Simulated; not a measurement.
# Mg3Zn: energies, forces and stress near the listed structure

A set of self-consistent runs on Mg3Zn under moves of single atoms, further strains and shifts, distortions that keep the symmetry, to map its energy surface near the listed cell.

Method: DFT PBEsol, scalar-relativistic, plane waves, PAW.

### 1 Starting point

It takes space group Pm-3m (No. 221, cubic). The conventional cell has a = 4.276 Å, b = 4.276 Å, c = 4.276 Å, α = 90.00°, β = 90.00°, γ = 90.00°. Mg (site symmetry 4/mmm) has 8 Mg at 3.02 Å and 4 Zn at 3.02 Å as nearest neighbours. Around Zn (site symmetry m-3m) lie 12 Mg at 3.02 Å.

Coordinates:

```xyz
4
Lattice="4.2755 0.0000 0.0000 0.0000 4.2755 0.0000 0.0000 0.0000 4.2755" Properties=species:S:1:pos:R:3 pbc="T T T"
Mg    2.1378    2.1378    0.0000
Mg    2.1378    0.0000    2.1378
Mg    0.0000    2.1378    2.1378
Zn    0.0000    0.0000    0.0000
```

The structure comes from the Materials Project (structure only).

### 2 A change within the space group

Against the listed cell: strain xx, yy, zz, yz, xz, xy = +2.4, +2.4, +2.4, +0.0, +0.0, +0.0 %.

input.yaml reads:

```yaml
crystal:
  lattice:
    - [4.3765478045, 0.0, 0.0]
    - [0.0, 4.3765478045, 0.0]
    - [0.0, 0.0, 4.3765478045]
  atoms:
    - { symbol: Mg, position: [0.5, 0.5, 0.0] }
    - { symbol: Mg, position: [0.5, 0.0, 0.5] }
    - { symbol: Mg, position: [0.0, 0.5, 0.5] }
    - { symbol: Zn, position: [0.0, 0.0, 0.0] }
basis:
  ecutwfc: 420
kpoints:
  mp_grid: { grid: [8, 8, 8] }
hamiltonian:
  xc: pbesol
scf:
  occupations: { method: gaussian, width: 0.05 }
output:
  forces: true
  stress: true
  eigenvalues: true
```

Log, cut to the lines that bear on the results:

```text
Warning: RAYON_NUM_THREADS=1 ignored (pool sized by the plan → 1); use --threads N
[...]
Pseudopotentials: kind: paw
Pseudopotential: Mg, paw, valence charge 10, recommended cutoff 420 eV (normal), Mg.paw
Pseudopotential: Zn, paw, valence charge 12, recommended cutoff 420 eV (normal), Zn.paw
Functional definition: PBEsol
[...]
Crystal: 4 atoms, lattice volume = 83.829 Å³
Basis set: ecut = 420 eV, 1647 PW (Γ), exchange–correlation on 60×60×60 points (8 copies of the dense FFT grid, shifted against one another)
Bands: 26, of which v1, the nominal top of the filled ones, is band 21 counted from 1 (20 counted from 0)
Symmetry: 48 space group operations
Space group: Pm-3m (ITA 221), of the structure as read, at distance tolerance 4.4e-5 Å
k-points: 35 of 512
[...]
SCF iter   1: F=—  HF=-9017.032402 eV  |F-HF|=—  |Δ(HF+E_count)|=         —  Δρ=3.11e-3  dr2=1.25e-2  ethr=1.77e-3  ⟨swp⟩=6.9  Hψ=4280  notcnv=0
[...]
SCF iter   7: F=-9017.025765 eV  HF=-9017.025765 eV  |F-HF|=8.29e-8  |Δ(HF+E_count)|=   9.57e-8  Δρ=8.99e-6  dr2=5.64e-8  ethr=2.38e-10  ⟨swp⟩=7.2  Hψ=3927  notcnv=0
[...]
SCF converged after 7 iterations
Free energy (F): -9017.025765 eV
[...]
E sigma→0 (E₀):  -9017.024490 eV
Entropy (-TS):   -0.002550 eV (-0.637 meV/atom)
Fermi energy:    6.548161 eV
[...]
--- Forces (eV/Å), atoms counted from 1 ---
  atom   1  Mg     0.00000000     0.00000000     0.00000000
  atom   2  Mg     0.00000000    -0.00000000     0.00000000
  atom   3  Mg     0.00000000     0.00000000    -0.00000000
  atom   4  Zn    -0.00000000    -0.00000000    -0.00000000
[...]
--- Stress (GPa, compression-positive) ---
       -2.518571       0.000000       0.000000
        0.000000      -2.518571       0.000000
        0.000000       0.000000      -2.518571
  P = ⅓ Tr σ = -2.5186 GPa (-25.186 kbar)
--- Band table (eV; the first three rows and the last of 35) ---
  k-point 0: bands = ["-69.1829", "-69.1783", "-69.1783", "-36.1396", "-36.1396", "-36.1396", "-36.1167", "-36.1167", "-36.1167", "-36.1085", "-36.1085", "-36.1085", "-1.1027", "-0.5905", "-0.5905", "-0.5364", "-0.5364", "-0.5364", "6.2040", "6.2040", "6.2040", "6.2053", "8.1123", [...]
[...]
```

Run time: 4.2 s. Hardware: 1 thread of an Arm CPU, shared host; peak memory 0.33 GiB.

### 3 A distortion that keeps the symmetry

The change: strain xx, yy, zz, yz, xz, xy = +4.7, +4.7, +4.7, +0.0, +0.0, +0.0 %.

Edit input.yaml of step 2 so:

```diff
@@ -2,5 +2,5 @@
   lattice:
-    - [4.3765478045, 0.0, 0.0]
-    - [0.0, 4.3765478045, 0.0]
-    - [0.0, 0.0, 4.3765478045]
+    - [4.4761673583, 0.0, 0.0]
+    - [0.0, 4.4761673583, 0.0]
+    - [0.0, 0.0, 4.4761673583]
   atoms:
```

Log, cut to the lines that bear on the results:

```text
Warning: RAYON_NUM_THREADS=1 ignored (pool sized by the plan → 1); use --threads N
[...]
Pseudopotentials: kind: paw
Pseudopotential: Mg, paw, valence charge 10, recommended cutoff 420 eV (normal), Mg.paw
Pseudopotential: Zn, paw, valence charge 12, recommended cutoff 420 eV (normal), Zn.paw
Functional definition: PBEsol
[...]
Crystal: 4 atoms, lattice volume = 89.685 Å³
Basis set: ecut = 420 eV, 1743 PW (Γ), exchange–correlation on 60×60×60 points (8 copies of the dense FFT grid, shifted against one another)
Bands: 26, of which v1, the nominal top of the filled ones, is band 21 counted from 1 (20 counted from 0)
Symmetry: 48 space group operations
Space group: Pm-3m (ITA 221), of the structure as read, at distance tolerance 4.5e-5 Å
k-points: 35 of 512
[...]
SCF iter   1: F=—  HF=-9016.902295 eV  |F-HF|=—  |Δ(HF+E_count)|=         —  Δρ=2.73e-3  dr2=1.18e-2  ethr=1.77e-3  ⟨swp⟩=7.1  Hψ=4358  notcnv=0
[...]
SCF iter   7: F=-9016.896630 eV  HF=-9016.896630 eV  |F-HF|=6.23e-8  |Δ(HF+E_count)|=   1.48e-7  Δρ=7.65e-6  dr2=4.11e-8  ethr=2.38e-10  ⟨swp⟩=7.3  Hψ=4251  notcnv=0
[...]
SCF converged after 7 iterations
Free energy (F): -9016.896630 eV
[...]
E sigma→0 (E₀):  -9016.895184 eV
Entropy (-TS):   -0.002892 eV (-0.723 meV/atom)
Fermi energy:    5.921364 eV
[...]
--- Forces (eV/Å), atoms counted from 1 ---
  atom   1  Mg     0.00000000     0.00000000     0.00000000
  atom   2  Mg     0.00000000    -0.00000000     0.00000000
  atom   3  Mg     0.00000000    -0.00000000    -0.00000000
  atom   4  Zn    -0.00000000     0.00000000    -0.00000000
[...]
--- Stress (GPa, compression-positive) ---
       -4.418736       0.000000      -0.000000
       -0.000000      -4.418736       0.000000
        0.000000       0.000000      -4.418736
  P = ⅓ Tr σ = -4.4187 GPa (-44.187 kbar)
--- Band table (eV; the first three rows and the last of 35) ---
[... band rows left out ...]
[...]
```

It took 4.7 s on 1 thread of an Arm CPU, shared host; peak memory 0.33 GiB.

### 4 A change within the space group

Against the listed cell: strain xx, yy, zz, yz, xz, xy = +1.1, +1.1, +1.1, +0.0, +0.0, +0.0 %.

Edit input.yaml of step 3 so:

```diff
@@ -2,5 +2,5 @@
   lattice:
-    - [4.4761673583, 0.0, 0.0]
-    - [0.0, 4.4761673583, 0.0]
-    - [0.0, 0.0, 4.4761673583]
+    - [4.3231038379, 0.0, 0.0]
+    - [0.0, 4.3231038379, 0.0]
+    - [0.0, 0.0, 4.3231038379]
   atoms:
@@ -22 +22,2 @@
   eigenvalues: true
+  populations: true
```

Log, cut to the lines that bear on the results:

```text
Warning: RAYON_NUM_THREADS=1 ignored (pool sized by the plan → 1); use --threads N
[...]
Pseudopotentials: kind: paw
Pseudopotential: Mg, paw, valence charge 10, recommended cutoff 420 eV (normal), Mg.paw
Pseudopotential: Zn, paw, valence charge 12, recommended cutoff 420 eV (normal), Zn.paw
Functional definition: PBEsol
[...]
Crystal: 4 atoms, lattice volume = 80.795 Å³
Basis set: ecut = 420 eV, 1575 PW (Γ), exchange–correlation on 60×60×60 points (8 copies of the dense FFT grid, shifted against one another)
Bands: 26, of which v1, the nominal top of the filled ones, is band 21 counted from 1 (20 counted from 0)
Symmetry: 48 space group operations
Space group: Pm-3m (ITA 221), of the structure as read, at distance tolerance 4.3e-5 Å
k-points: 35 of 512
[...]
SCF iter   1: F=—  HF=-9017.067433 eV  |F-HF|=—  |Δ(HF+E_count)|=         —  Δρ=3.21e-3  dr2=1.12e-2  ethr=1.77e-3  ⟨swp⟩=6.8  Hψ=4308  notcnv=0
[...]
SCF converged after 7 iterations
Free energy (F): -9017.061171 eV
[...]
E sigma→0 (E₀):  -9017.060100 eV
Entropy (-TS):   -0.002142 eV (-0.535 meV/atom)
Fermi energy:    6.897316 eV
[...]
--- Forces (eV/Å), atoms counted from 1 ---
  atom   1  Mg     0.00000000    -0.00000000    -0.00000000
  atom   2  Mg     0.00000000    -0.00000000     0.00000000
  atom   3  Mg     0.00000000    -0.00000000    -0.00000000
  atom   4  Zn    -0.00000000     0.00000000    -0.00000000
[...]
--- Stress (GPa, compression-positive) ---
       -1.172718       0.000000       0.000000
        0.000000      -1.172718       0.000000
        0.000000       0.000000      -1.172718
  P = ⅓ Tr σ = -1.1727 GPa (-11.727 kbar)
--- Band table (eV; the first three rows and the last of 35) ---
[... band rows left out ...]
[...]
--- Löwdin populations: 4 sites ---
  site symbol       q [e]
     0     Mg      9.4082
     1     Mg      9.4082
     2     Mg      9.4082
     3     Zn     11.6112
  spilling = 0.051529 (of n_electrons = 42.000000)
```

Run time: 5.2 s. Hardware: 1 thread of an Arm CPU, shared host; peak memory 0.32 GiB.

Per atom:

```csv
atom,Löwdin electrons
Mg1,9.41
Mg2,9.41
Mg3,9.41
Zn4,11.61
```

The Löwdin counts miss 2.16 of the 42 electrons, which the atomic orbitals do not span, so they are no charges.

### 5 A change within a subgroup

Against the listed cell: strain xx, yy, zz, yz, xz, xy = +2.8, +2.8, +2.8, -6.0, -6.0, +6.0 %.

Edit input.yaml of step 4 so:

```diff
@@ -2,5 +2,5 @@
   lattice:
-    - [4.3231038379, 0.0, 0.0]
-    - [0.0, 4.3231038379, 0.0]
-    - [0.0, 0.0, 4.3231038379]
+    - [4.3969847773, 0.2565310398, -0.2565310398]
+    - [0.2565310398, 4.3969847773, -0.2565310398]
+    - [-0.2565310398, -0.2565310398, 4.3969847773]
   atoms:
@@ -22,2 +22 @@
   eigenvalues: true
-  populations: true
```

Log, cut to the lines that bear on the results:

```text
Warning: RAYON_NUM_THREADS=1 ignored (pool sized by the plan → 1); use --threads N
[...]
Pseudopotentials: kind: paw
Pseudopotential: Mg, paw, valence charge 10, recommended cutoff 420 eV (normal), Mg.paw
Pseudopotential: Zn, paw, valence charge 12, recommended cutoff 420 eV (normal), Zn.paw
Functional definition: PBEsol
[...]
Crystal: 4 atoms, lattice volume = 84.175 Å³
Basis set: ecut = 420 eV, 1641 PW (Γ), exchange–correlation on 60×60×60 points (8 copies of the dense FFT grid, shifted against one another)
Bands: 26, of which v1, the nominal top of the filled ones, is band 21 counted from 1 (20 counted from 0)
Symmetry: 12 space group operations
Space group: R-3m (ITA 166), of the structure as read, at distance tolerance 4.4e-5 Å
k-points: 65 of 512
[...]
SCF iter   1: F=—  HF=-9016.830877 eV  |F-HF|=—  |Δ(HF+E_count)|=         —  Δρ=2.98e-3  dr2=9.71e-3  ethr=1.77e-3  ⟨swp⟩=6.3  Hψ=7857  notcnv=0
[...]
SCF iter   7: F=-9016.825151 eV  HF=-9016.825151 eV  |F-HF|=1.38e-9  |Δ(HF+E_count)|=   8.73e-8  Δρ=1.86e-6  dr2=2.45e-9  ethr=2.38e-10  ⟨swp⟩=7.4  Hψ=7225  notcnv=0
[...]
SCF converged after 7 iterations
Free energy (F): -9016.825151 eV
[...]
E sigma→0 (E₀):  -9016.824502 eV
Entropy (-TS):   -0.001297 eV (-0.324 meV/atom)
Fermi energy:    6.416786 eV
[...]
--- Forces (eV/Å), atoms counted from 1 ---
  atom   1  Mg     0.00000000    -0.00000000     0.00000000
  atom   2  Mg     0.00000000    -0.00000000     0.00000000
  atom   3  Mg     0.00000000     0.00000000    -0.00000000
  atom   4  Zn    -0.00000000     0.00000000    -0.00000000
[...]
--- Stress (GPa, compression-positive) ---
       -1.042862      -2.631025       2.631025
       -2.631025      -1.042862       2.631025
        2.631025       2.631025      -1.042862
  P = ⅓ Tr σ = -1.0429 GPa (-10.429 kbar)
--- Band table (eV; the first three rows and the last of 65) ---
[... band rows left out ...]
[...]
```

Run time: 7.9 s. Hardware: 1 thread of an Arm CPU, shared host; peak memory 0.37 GiB.

### 6 A change within the space group

What differs from the listed cell: strain xx, yy, zz, yz, xz, xy = -2.4, -2.4, -2.4, +0.0, +0.0, +0.0 %.

Edit input.yaml of step 5 so:

```diff
@@ -2,5 +2,5 @@
   lattice:
-    - [4.3969847773, 0.2565310398, -0.2565310398]
-    - [0.2565310398, 4.3969847773, -0.2565310398]
-    - [-0.2565310398, -0.2565310398, 4.3969847773]
+    - [4.1739310382, 0.0, 0.0]
+    - [0.0, 4.1739310382, 0.0]
+    - [0.0, 0.0, 4.1739310382]
   atoms:
```

Log, cut to the lines that bear on the results:

```text
Warning: RAYON_NUM_THREADS=1 ignored (pool sized by the plan → 1); use --threads N
[...]
Pseudopotentials: kind: paw
Pseudopotential: Mg, paw, valence charge 10, recommended cutoff 420 eV (normal), Mg.paw
Pseudopotential: Zn, paw, valence charge 12, recommended cutoff 420 eV (normal), Zn.paw
Functional definition: PBEsol
[...]
Crystal: 4 atoms, lattice volume = 72.717 Å³
Basis set: ecut = 420 eV, 1365 PW (Γ), exchange–correlation on 60×60×60 points (8 copies of the dense FFT grid, shifted against one another)
Bands: 26, of which v1, the nominal top of the filled ones, is band 21 counted from 1 (20 counted from 0)
Symmetry: 48 space group operations
Space group: Pm-3m (ITA 221), of the structure as read, at distance tolerance 4.2e-5 Å
k-points: 35 of 512
[...]
SCF iter   1: F=—  HF=-9017.004542 eV  |F-HF|=—  |Δ(HF+E_count)|=         —  Δρ=3.14e-3  dr2=6.45e-3  ethr=1.77e-3  ⟨swp⟩=6.8  Hψ=4228  notcnv=0
[...]
SCF iter   8: F=-9016.999306 eV  HF=-9016.999306 eV  |F-HF|=1.18e-8  |Δ(HF+E_count)|=   9.84e-8  Δρ=3.54e-6  dr2=6.12e-9  ethr=2.38e-10  ⟨swp⟩=4.4  Hψ=3168  notcnv=0
[...]
SCF converged after 8 iterations
Free energy (F): -9016.999306 eV
[...]
E sigma→0 (E₀):  -9016.998088 eV
Entropy (-TS):   -0.002435 eV (-0.609 meV/atom)
Fermi energy:    7.952383 eV
[...]
--- Forces (eV/Å), atoms counted from 1 ---
  atom   1  Mg     0.00000000     0.00000000     0.00000000
  atom   2  Mg     0.00000000    -0.00000000     0.00000000
  atom   3  Mg     0.00000000    -0.00000000     0.00000000
  atom   4  Zn    -0.00000000     0.00000000     0.00000000
[...]
--- Stress (GPa, compression-positive) ---
        4.080049       0.000000       0.000000
        0.000000       4.080049       0.000000
        0.000000       0.000000       4.080049
  P = ⅓ Tr σ = 4.0800 GPa (40.800 kbar)
--- Band table (eV; the first three rows and the last of 35) ---
[... band rows left out ...]
[...]
```

It took 5.1 s on 1 thread of an Arm CPU, shared host; peak memory 0.32 GiB.

### 7 One atom moved

What differs from the listed cell: atom 1 (Mg) moved by 0.38 Å.

Edit input.yaml of step 6 so:

```diff
@@ -2,7 +2,7 @@
   lattice:
-    - [4.1739310382, 0.0, 0.0]
-    - [0.0, 4.1739310382, 0.0]
-    - [0.0, 0.0, 4.1739310382]
+    - [4.27551733, 0.0, 0.0]
+    - [0.0, 4.27551733, 0.0]
+    - [0.0, 0.0, 4.27551733]
   atoms:
-    - { symbol: Mg, position: [0.5, 0.5, 0.0] }
+    - { symbol: Mg, position: [0.5, 0.5877086844, 0.0] }
     - { symbol: Mg, position: [0.5, 0.0, 0.5] }
```

Log, cut to the lines that bear on the results:

```text
Warning: RAYON_NUM_THREADS=1 ignored (pool sized by the plan → 1); use --threads N
[...]
Pseudopotentials: kind: paw
Pseudopotential: Mg, paw, valence charge 10, recommended cutoff 420 eV (normal), Mg.paw
Pseudopotential: Zn, paw, valence charge 12, recommended cutoff 420 eV (normal), Zn.paw
Functional definition: PBEsol
[...]
Crystal: 4 atoms, lattice volume = 78.157 Å³
Basis set: ecut = 420 eV, 1551 PW (Γ), exchange–correlation on 60×60×60 points (8 copies of the dense FFT grid, shifted against one another)
Bands: 26, of which v1, the nominal top of the filled ones, is band 21 counted from 1 (20 counted from 0)
Symmetry: 4 space group operations
Space group: Pmm2 (ITA 25), of the structure as read, at distance tolerance 4.3e-5 Å
k-points: 125 of 512 (time reversal used)
[...]
SCF iter   1: F=—  HF=-9016.859219 eV  |F-HF|=—  |Δ(HF+E_count)|=         —  Δρ=2.98e-3  dr2=9.27e-3  ethr=1.77e-3  ⟨swp⟩=6.7  Hψ=14724  notcnv=0
[...]
SCF iter   8: F=-9016.853067 eV  HF=-9016.853067 eV  |F-HF|=1.37e-9  |Δ(HF+E_count)|=   1.33e-7  Δρ=2.91e-6  dr2=3.28e-9  ethr=2.38e-10  ⟨swp⟩=7.0  Hψ=14075  notcnv=0
[...]
SCF converged after 8 iterations
Free energy (F): -9016.853067 eV
[...]
E sigma→0 (E₀):  -9016.852130 eV
Entropy (-TS):   -0.001874 eV (-0.469 meV/atom)
Fermi energy:    7.213408 eV
[...]
--- Forces (eV/Å), atoms counted from 1 ---
  atom   1  Mg     0.00000000    -1.17220873     0.00000000
  atom   2  Mg     0.00000000     0.83940413     0.00000000
  atom   3  Mg     0.00000000     0.01438343     0.00000000
  atom   4  Zn     0.00000000     0.31842183     0.00000000
[...]
--- Stress (GPa, compression-positive) ---
        1.074564       0.000000       0.000000
        0.000000       1.291906       0.000000
        0.000000       0.000000       1.730547
  P = ⅓ Tr σ = 1.3657 GPa (13.657 kbar)
--- Band table (eV; the first three rows and the last of 125) ---
[... band rows left out ...]
[...]
```

It took 25 s on 1 thread of an Arm CPU, shared host; peak memory 0.47 GiB.

Sizes of the forces (eV/Å): Mg1 1.17, Mg2 0.84, Mg3 0.01, Zn4 0.32.

### 8 A change within the space group

What differs from the listed cell: strain xx, yy, zz, yz, xz, xy = +3.4, +3.4, +3.4, +0.0, +0.0, +0.0 %.

input.yaml reads:

```yaml
crystal:
  lattice:
    - [4.4229371675, 0.0, 0.0]
    - [0.0, 4.4229371675, 0.0]
    - [0.0, 0.0, 4.4229371675]
  atoms:
    - { symbol: Mg, position: [0.5, 0.5, 0.0] }
    - { symbol: Mg, position: [0.5, 0.0, 0.5] }
    - { symbol: Mg, position: [0.0, 0.5, 0.5] }
    - { symbol: Zn, position: [0.0, 0.0, 0.0] }
basis:
  ecutwfc: 420
kpoints:
  mp_grid: { grid: [8, 8, 8] }
hamiltonian:
  xc: pbesol
scf:
  occupations: { method: gaussian, width: 0.05 }
output:
  forces: true
  stress: true
  eigenvalues: true
  populations: true
```

Log, cut to the lines that bear on the results:

```text
Warning: RAYON_NUM_THREADS=1 ignored (pool sized by the plan → 1); use --threads N
[...]
Pseudopotentials: kind: paw
Pseudopotential: Mg, paw, valence charge 10, recommended cutoff 420 eV (normal), Mg.paw
Pseudopotential: Zn, paw, valence charge 12, recommended cutoff 420 eV (normal), Zn.paw
Functional definition: PBEsol
[...]
Crystal: 4 atoms, lattice volume = 86.523 Å³
Basis set: ecut = 420 eV, 1743 PW (Γ), exchange–correlation on 60×60×60 points (8 copies of the dense FFT grid, shifted against one another)
Bands: 26, of which v1, the nominal top of the filled ones, is band 21 counted from 1 (20 counted from 0)
Symmetry: 48 space group operations
Space group: Pm-3m (ITA 221), of the structure as read, at distance tolerance 4.4e-5 Å
k-points: 35 of 512
[...]
SCF iter   1: F=—  HF=-9016.981176 eV  |F-HF|=—  |Δ(HF+E_count)|=         —  Δρ=2.98e-3  dr2=1.27e-2  ethr=1.77e-3  ⟨swp⟩=6.9  Hψ=4330  notcnv=0
[...]
SCF converged after 7 iterations
Free energy (F): -9016.974993 eV
[...]
E sigma→0 (E₀):  -9016.973560 eV
Entropy (-TS):   -0.002865 eV (-0.716 meV/atom)
Fermi energy:    6.251369 eV
[...]
--- Forces (eV/Å), atoms counted from 1 ---
  atom   1  Mg     0.00000000    -0.00000000     0.00000000
  atom   2  Mg     0.00000000    -0.00000000     0.00000000
  atom   3  Mg     0.00000000    -0.00000000    -0.00000000
  atom   4  Zn     0.00000000    -0.00000000    -0.00000000
[...]
--- Stress (GPa, compression-positive) ---
       -3.489174       0.000000      -0.000000
        0.000000      -3.489174       0.000000
        0.000000       0.000000      -3.489174
  P = ⅓ Tr σ = -3.4892 GPa (-34.892 kbar)
--- Band table (eV; the first three rows and the last of 35) ---
[... band rows left out ...]
[...]
--- Löwdin populations: 4 sites ---
  site symbol       q [e]
     0     Mg      9.4171
     1     Mg      9.4171
     2     Mg      9.4171
     3     Zn     11.6181
  spilling = 0.050729 (of n_electrons = 42.000000)
```

Run time: 4.7 s. Hardware: 1 thread of an Arm CPU, shared host; peak memory 0.33 GiB.

Site by site:

```csv
atom,Löwdin electrons
Mg1,9.42
Mg2,9.42
Mg3,9.42
Zn4,11.62
```

The Löwdin counts miss 2.13 of the 42 electrons, which the atomic orbitals do not span, so they are no charges.

### 9 Results

```
step                                  case  energy (meV/atom)  pressure (GPa)  largest force (eV/Å)  gap on the mesh (eV)
   2       a change within the space group               +0.0            -2.5                  0.00                  0.00
   3  a distortion that keeps the symmetry              +32.3            -4.4                  0.00                  0.00
   4       a change within the space group               -8.9            -1.2                  0.00                  0.00
   5            a change within a subgroup              +50.0            -1.0                  0.00                  0.00
   6       a change within the space group               +6.6             4.1                  0.00                  0.00
   7                        one atom moved              +43.1             1.4                  1.17                  0.00
   8       a change within the space group              +12.7            -3.5                  0.00                  0.00
```

Energies are counted from step 2, with the smearing taken to zero. A gap of 0.00 means none on the mesh at this level.

Among the distorted cells of the listed formula and level the largest force, 1.17 eV/Å, acts on Mg1 in step 7. The pressure is 4.1 GPa in the smallest cell and -4.4 GPa in the largest; between them shape and moved atoms count too. The distorted cells of the listed formula and level show no gap on the mesh.
